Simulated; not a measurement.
# CH6BNSi: trial inputs and their diagnosis

3 inputs were typed for CH6BNSi. Each is run as it stands; the log then has to tell whether the result can be used.

Program: an electronic-structure code, Gaussian basis. Level of theory: the settings change from run to run. These are calculated values, not measurements.

### 1 The relaxed structure

The geometry comes from an earlier relaxation with PBE0-D4 in a triple-zeta def2 set; it is a stationary point, not always the lowest conformer.

SMILES `B1NC[SiH2]1`, 10 atoms, charge 0, spin multiplicity 1.

Atoms are counted from 1 here; the program's logs count them from 0.

Bond lengths: B1–N2 1.394 Å, B1–Si4 2.015 Å, B1–H5 1.192 Å, N2–C3 1.470 Å, N2–H6 1.013 Å, C3–Si4 1.925 Å, C3–H7 1.094 Å, C3–H8 1.094 Å, Si4–H9 1.490 Å, Si4–H10 1.490 Å. Angles: N2–B1–Si4 87.2°, N2–B1–H5 125.6°, Si4–B1–H5 147.3°, B1–N2–C3 110.8°, B1–N2–H6 128.8°, C3–N2–H6 120.4°, N2–C3–Si4 88.6°, N2–C3–H7 112.6°, N2–C3–H8 112.6°, Si4–C3–H7 116.6°, Si4–C3–H8 116.6°, H7–C3–H8 108.8°, B1–Si4–C3 73.5°, B1–Si4–H9 121.6°, B1–Si4–H10 121.6°, C3–Si4–H9 114.1°, C3–Si4–H10 114.1°, H9–Si4–H10 107.7°.

### 2 Try 1

in.yaml reads:

```yaml
crystal:
  periodic: [false, false, false]
  atoms:
    - {symbol: B, position_ang: [-1.159632, 0.512928, -0.559158]}
    - {symbol: N, position_ang: [-0.899987, -0.698655, 0.078796]}
    - {symbol: C, position_ang: [0.507294, -0.777289, 0.497342]}
    - {symbol: Si, position_ang: [0.776887, 0.975733, -0.250732]}
    - {symbol: H, position_ang: [-2.213351, 0.851056, -1.003307]}
    - {symbol: H, position_ang: [-1.533807, -1.465788, 0.266244]}
    - {symbol: H, position_ang: [0.618692, -0.868987, 1.581345]}
    - {symbol: H, position_ang: [1.042784, -1.601427, 0.017839]}
    - {symbol: H, position_ang: [1.185091, 2.006327, 0.745394]}
    - {symbol: H, position_ang: [1.759130, 1.014901, -1.370864]}
basis:
  gaussian: {orbitals: "6-31++G**"}
magnetization: {spin_polarized: true, initial_magnetization: 1}
hamiltonian: {xc: {name: revPBE0}, dispersion: d3bjatm}
accuracy: high
scf: {lower_state_search: full}
output: {forces: true}
```

Launch:

```
$ dft run in.yaml --threads 2 --pin off --events-out ev --progress --plain --max-ram 4352MiB
```

Standard output:

```text
Error: a molecule whose nuclei and cores have a total charge of 38 cannot have a net charge of 0 together with 1 unpaired electrons
```

Wall time 0.05 s (2 threads of Arm Neoverse V1, shared host).

What is wrong: Refused before any calculation. The number of unpaired electrons doesn't fit the electron count. Cure: make charge and initial_magnetization agree: an even electron count takes an even number of unpaired electrons.

### 3 Try 2

in.yaml reads:

```yaml
crystal:
  periodic: [false, false, false]
  atoms:
    - {symbol: B, position_ang: [-1.159632, 0.512928, -0.559158]}
    - {symbol: N, position_ang: [-0.899987, -0.698655, 0.078796]}
    - {symbol: C, position_ang: [0.507294, -0.777289, 0.497342]}
    - {symbol: Si, position_ang: [0.776887, 0.975733, -0.250732]}
    - {symbol: H, position_ang: [-2.213351, 0.851056, -1.003307]}
    - {symbol: H, position_ang: [-1.533807, -1.465788, 0.266244]}
    - {symbol: H, position_ang: [0.618692, -0.868987, 1.581345]}
    - {symbol: H, position_ang: [1.042784, -1.601427, 0.017839]}
    - {symbol: H, position_ang: [1.185091, 2.006327, 0.745394]}
    - {symbol: h, position_ang: [1.759130, 1.014901, -1.370864]}
basis:
  gaussian: {orbitals: aug-pcseg-2, point_charges: [{charge: -1.00, position_ang: [5.321, -0.173, -0.580]}]}
hamiltonian: {xc: {name: PBEsol}, dispersion: d3bjatm}
accuracy: high
output: {forces: true}
```

Same command.

Standard output:

```text
Error: YAML parse error: error: line 13 column 16: `h` is not an element symbol (H … Og, case-exact)
  --> <input>:13:16
   |
11 |     - {symbol: H, position_ang: [1.042784, -1.601427, 0.017839]}
12 |     - {symbol: H, position_ang: [1.185091, 2.006327, 0.745394]}
13 |     - {symbol: h, position_ang: [1.759130, 1.014901, -1.370864]}
   |                ^ `h` is not an element symbol (H … Og, case-exact)
14 | basis:
15 |   gaussian: {orbitals: aug-pcseg-2, point_charges: [{charge: -1.00, position_ang…
   |
```

Wall time 0.05 s (2 threads of Arm Neoverse V1, shared host).

What is wrong: Refused before any calculation. An element symbol is wrong. 

### 4 Try 3

in.yaml reads:

```yaml
crystal:
  periodic: [false, false, false]
  atoms:
    - {symbol: B, position_ang: [-2.551190, 1.128441, -1.230147]}
    - {symbol: N, position_ang: [-1.979972, -1.537042, 0.173350]}
    - {symbol: C, position_ang: [1.116046, -1.710035, 1.094152]}
    - {symbol: Si, position_ang: [1.709152, 2.146613, -0.551610]}
    - {symbol: H, position_ang: [-4.869373, 1.872324, -2.207276]}
    - {symbol: H, position_ang: [-3.374375, -3.224733, 0.585737]}
    - {symbol: H, position_ang: [1.361123, -1.911771, 3.478959]}
    - {symbol: H, position_ang: [2.294124, -3.523139, 0.039245]}
    - {symbol: H, position_ang: [2.607199, 4.413920, 1.639866]}
    - {symbol: H, position_ang: [3.870085, 2.232782, -3.015901]}
basis:
  gaussian: {orbitals: def2-SVPD}
total_charge: -1
magnetization: {spin_polarized: true, initial_magnetization: 1}
hamiltonian: {xc: {name: HF}}
correlation: {method: bccd_t}
```

Same command.

Standard output:

```text
Functional definition: HF
  name "HF"
  cite "Fock, Z. Phys. 61, 126 (1930) doi:10.1007/BF01340294"
  parent pbe
  exchange = exact_x
  correlation = 0
1299 factors; integrals over basis functions are off by at most 4.3e-4 eV
mean field evaluation 1: about -11078.1470 eV, gradient 3.0e1 eV
mean field evaluation 2: about -11078.1485 eV, gradient 3.0e1 eV
mean field evaluation 4: about -11093.8026 eV, gradient 1.3e1 eV
mean field evaluation 8: about -11096.0045 eV, gradient 3.2e0 eV
mean field evaluation 16: about -11108.4477 eV, gradient 5.7e0 eV
mean field evaluation 32: about -11109.8083 eV, gradient 1.8e-5 eV
mean field evaluation 64: about -11109.9764 eV, gradient 3.3e-1 eV
mean field evaluation 96: about -11078.1475 eV, gradient 3.0e1 eV
mean field evaluation 128: about -11095.5504 eV, gradient 4.4e-1 eV
mean field evaluation 160: about -11109.8649 eV, gradient 1.9e-2 eV
mean field evaluation 192: about -11109.9390 eV, gradient 5.7e-1 eV
mean field evaluation 224: about -11109.2122 eV, gradient 8.0e-1 eV
mean field evaluation 256: about -11109.7415 eV, gradient 1.4e-1 eV
mean field evaluation 288: about -11109.8107 eV, gradient 2.3e-2 eV
mean field evaluation 320: about -11109.9868 eV, gradient 3.6e-2 eV
mean field evaluation 352: about -11109.7785 eV, gradient 1.7e0 eV
mean field evaluation 384: about -11109.6474 eV, gradient 2.3e-1 eV
mean field evaluation 416: about -11109.8070 eV, gradient 1.1e-1 eV
mean field evaluation 448: about -11109.4835 eV, gradient 1.8e-1 eV
mean field evaluation 480: about -11109.7011 eV, gradient 5.8e-2 eV
mean field evaluation 512: about -11109.7041 eV, gradient 1.8e-2 eV
mean field evaluation 544: about -11109.7505 eV, gradient 2.5e-4 eV
mean field evaluation 576: about -11109.6664 eV, gradient 3.7e-2 eV
mean field evaluation 608: about -11109.6645 eV, gradient 5.5e-2 eV
mean field evaluation 640: about -11109.6436 eV, gradient 3.5e-1 eV
mean field evaluation 672: about -11109.7793 eV, gradient 7.8e-2 eV
mean field evaluation 704: about -11109.6913 eV, gradient 2.3e-3 eV
Error: SIGTERM received: run cancelled behind 710 evaluations of the mean field
```

It took 91 s on 2 threads of Arm Neoverse V1, shared host.

What is wrong: The run hit its time limit. The geometry is stretched to more than twice its size. The shortest distance is 2.23 Å (N2–H6), against 1.01 Å in the relaxed molecule. It also asks for charge -1 and multiplicity 2, another species or state than the molecule above. Cure: use the relaxed coordinates, and set charge and spin to those of the species named.

### 5 How the tries ended

```csv
try,level,ended,cause,time
1,revPBE0/6-31++G**,refused,the number of unpaired electrons doesn't fit the electron count,0.05 s
2,PBEsol/aug-pcseg-2,refused,an element symbol is wrong,0.05 s
3,BCCD(T)/def2-SVPD,timeout,the geometry is stretched to more than twice its size,91 s
```

2 refused, 1 timeout. A refusal costs next to no computing time.
